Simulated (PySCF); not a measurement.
# O3Si3: levels of theory, part 2 of 4

The task, for O3Si3: compare levels of theory; the runs are relaxation and vibrations and intensities.

PySCF 2.14.0; relaxation, pbe, def2-tzvp, and further levels as typed in the inputs. Earlier steps stand in the parts before.

## (3) Vibrations and intensities: vibrations and intensities, pbe, def2-tzvp

It takes the final geometry of step 2.

The input, run.py:

```python
from pyscf import gto, dft
from pyscf.hessian import thermo
import numpy as np
mol = gto.M(atom="mol.xyz", basis="def2-tzvp", charge=1, spin=1, verbose=4)
mf = dft.UKS(mol, xc="pbe").density_fit().run(conv_tol=1e-9)
for i in range(6):  # look for a lower solution of the same spin
    mo, _, ok, _ = mf.stability(return_status=True)
    if ok: break
    mf.kernel(mf.make_rdm1(mo, mf.mo_occ))
print(f"converged SCF energy = {mf.e_tot:.10f}, stable: {ok}")
mol.verbose = 0; x = mol.atom_coords(); n = x.size; h = np.zeros((n, n + 3))
def point(d):
    m = mol.set_geom_(x + d.reshape(-1, 3), unit="Bohr", inplace=False); s = dft.UKS(m, xc="pbe").density_fit()
    s.grids.level = 4
    s.run(mf.make_rdm1(), conv_tol=1e-10); g = s.nuc_grad_method(); g.grid_response = True
    return np.append(g.kernel(), s.dip_moment(unit="AU", verbose=0))
for k in range(n): d = np.zeros(n); d[k] = 0.01; h[k] = (point(d) - point(-d)) / 0.02
H = (h[:, :n] + h[:, :n].T) / 2
f = thermo.harmonic_analysis(mol, H.reshape(mol.natm, 3, mol.natm, 3).transpose(0, 2, 1, 3))
print("harmonic vibrations: frequency (1/cm), infrared intensity (km/mol)")
for w, q in zip(f["freq_wavenumber"], f["norm_mode"]): t = q.ravel() @ h[:, n:]; print(f"  {w.real - w.imag:9.2f} {974.88 * t @ t:9.2f}")
```

Launch:

```sh
> python run.py
```

The log of the run:

```text
[INPUT] num. atoms = 6
[INPUT] num. electrons = 65
[INPUT] charge = 1
[INPUT] spin (= nelec alpha-beta = 2S) = 1
[INPUT] symmetry False subgroup None
[INPUT] Mole.unit = angstrom
[INPUT] Symbol           X                Y                Z      unit          X                Y                Z       unit  Magmom
[INPUT]  1 Si     0.697155820000  -1.732393360000  -0.148207850000 AA    1.317433565947  -3.273748990415  -0.280072246011 Bohr   0.0
[INPUT]  2 O      0.203392570000  -0.709875950000  -1.460708140000 AA    0.384356253071  -1.341471127915  -2.760338332523 Bohr   0.0
[INPUT]  3 Si     0.417800150000   0.643239580000  -0.503936420000 AA    0.789527858302   1.215546638680  -0.952301817994 Bohr   0.0
[INPUT]  4 O      0.927662850000  -0.287843210000   0.786741020000 AA    1.753028722433  -0.543944833716   1.486725058761 Bohr   0.0
[INPUT]  5 O      1.790231410000   1.563667810000  -1.116651720000 AA    3.383047064494   2.954903910698  -2.110165927325 Bohr   0.0
[INPUT]  6 Si     2.871877280000   2.587161130000  -1.620854120000 AA    5.427061522561   4.889025975820  -3.062970374673 Bohr   0.0

nuclear repulsion = 387.963597676697
number of shells = 72
number of NR pGTOs = 327
number of NR cGTOs = 204
basis = def2-tzvp
ecp = {}

******** <class 'pyscf.df.df_jk.DFUKS'> ********
method = DFUKS
initial guess = minao
damping factor = 0
level_shift factor = 0
DIIS = <class 'pyscf.scf.diis.CDIIS'>
diis_start_cycle = 1
diis_space = 8
diis_damp = 0
SCF conv_tol = 1e-09
SCF conv_tol_grad = None
SCF max_cycles = 50
direct_scf = False
number electrons alpha = 33  beta = 32
XC library pyscf.dft.libxc version 7.0.0
    S. Lehtola, C. Steigemann, M. J.T. Oliveira, and M. A.L. Marques.,  SoftwareX 7, 1–5 (2018)
XC functionals = pbe
    J. P. Perdew, K. Burke, and M. Ernzerhof.,  Phys. Rev. Lett. 77, 3865 (1996)
    J. P. Perdew, K. Burke, and M. Ernzerhof.,  Phys. Rev. Lett. 78, 1396 (1997)
    J. P. Perdew, K. Burke, and M. Ernzerhof.,  Phys. Rev. Lett. 77, 3865 (1996)
    J. P. Perdew, K. Burke, and M. Ernzerhof.,  Phys. Rev. Lett. 78, 1396 (1997)
radial grids:
    Treutler-Ahlrichs [JCP 102, 346 (1995); DOI:10.1063/1.469408] (M4) radial grids

becke partition: Becke, JCP 88, 2547 (1988); DOI:10.1063/1.454033
pruning grids: <function nwchem_prune at 0x7f99c0181c60>
grids dens level: 3
symmetrized grids: False
atomic radii adjust function: <function treutler_atomic_radii_adjust at 0x7f99c0182980>
small_rho_cutoff = 0
Set gradient conv threshold to 3.16228e-05
tot grids = 99792
init E= -1094.40422773892
[... the frontier-level lines of each cycle are left out ...]


cycle= 1 E= -1093.05452085831  delta_E= 1.35  |g|= 1.07  |ddm|= 1.78
cycle= 2 E= -1084.96992735251  delta_E= 8.08  |g|= 3.29  |ddm|= 2.43
cycle= 3 E= -1092.76115264588  delta_E= -7.79  |g|= 1.02  |ddm|= 2.38
cycle= 4 E= -1093.4513619711  delta_E= -0.69  |g|= 0.213  |ddm|= 1.26
cycle= 5 E= -1093.45099278515  delta_E= 0.000369  |g|= 0.228  |ddm|= 0.559
cycle= 6 E= -1093.47765212067  delta_E= -0.0267  |g|= 0.0721  |ddm|= 0.347
cycle= 7 E= -1093.48000929202  delta_E= -0.00236  |g|= 0.0312  |ddm|= 0.113
cycle= 8 E= -1093.48057761163  delta_E= -0.000568  |g|= 0.00703  |ddm|= 0.0499
cycle= 9 E= -1093.48061072536  delta_E= -3.31e-05  |g|= 0.0022  |ddm|= 0.0136
cycle= 10 E= -1093.48061375289  delta_E= -3.03e-06  |g|= 0.00125  |ddm|= 0.00468
cycle= 11 E= -1093.4806148548  delta_E= -1.1e-06  |g|= 0.000801  |ddm|= 0.00194
cycle= 12 E= -1093.48061494153  delta_E= -8.67e-08  |g|= 0.000685  |ddm|= 0.00105
cycle= 13 E= -1093.48061519595  delta_E= -2.54e-07  |g|= 0.000207  |ddm|= 0.000941
cycle= 14 E= -1093.48061522584  delta_E= -2.99e-08  |g|= 0.000115  |ddm|= 0.000378
cycle= 15 E= -1093.48061522956  delta_E= -3.73e-09  |g|= 0.000107  |ddm|= 0.000192
cycle= 16 E= -1093.4806152388  delta_E= -9.24e-09  |g|= 1.92e-05  |ddm|= 0.000186
cycle= 17 E= -1093.48061523974  delta_E= -9.38e-10  |g|= 1.73e-05  |ddm|= 8.4e-05
Extra cycle  E= -1093.48061523899  delta_E= 7.53e-10  |g|= 4.6e-05  |ddm|= 6.68e-05
converged SCF energy = -1093.48061523899  <S^2> = 0.75537446  2S+1 = 2.0053673
uhf_internal: lowest eigs of H = [0.39807385 0.40288978 0.44288371]
<class 'pyscf.df.df_jk.DFUKS'> wavefunction is stable in the internal stability analysis
converged SCF energy = -1093.4806152390, stable: True
harmonic vibrations: frequency (1/cm), infrared intensity (km/mol)
      75.63      5.57
      79.98      4.22
     190.77      2.24
     231.89      3.11
     308.54     10.40
     432.22     14.55
     564.50     26.40
     569.73      1.67
     666.12    113.73
     814.96    104.56
     850.02     18.68
    1051.05     91.44
```

It took 18 min on 2 threads of Intel Xeon Platinum 8488C (Sapphire Rapids), shared host.

Harmonic frequencies from the force constants, with isotope-averaged masses (PySCF's default) and rigid motions projected out (i: imaginary):

| mode | cm⁻¹ | IR (km/mol) |
| --- | --- | --- |
| 1 | 76 | 5.6 |
| 2 | 80 | 4.2 |
| 3 | 191 | 2.2 |
| 4 | 232 | 3.1 |
| 5 | 309 | 10.4 |
| 6 | 432 | 14.6 |
| 7 | 564 | 26.4 |
| 8 | 570 | 1.7 |
| 9 | 666 | 113.7 |
| 10 | 815 | 104.6 |
| 11 | 850 | 18.7 |
| 12 | 1051 | 91.4 |

(Continued in part 3 of 4.)
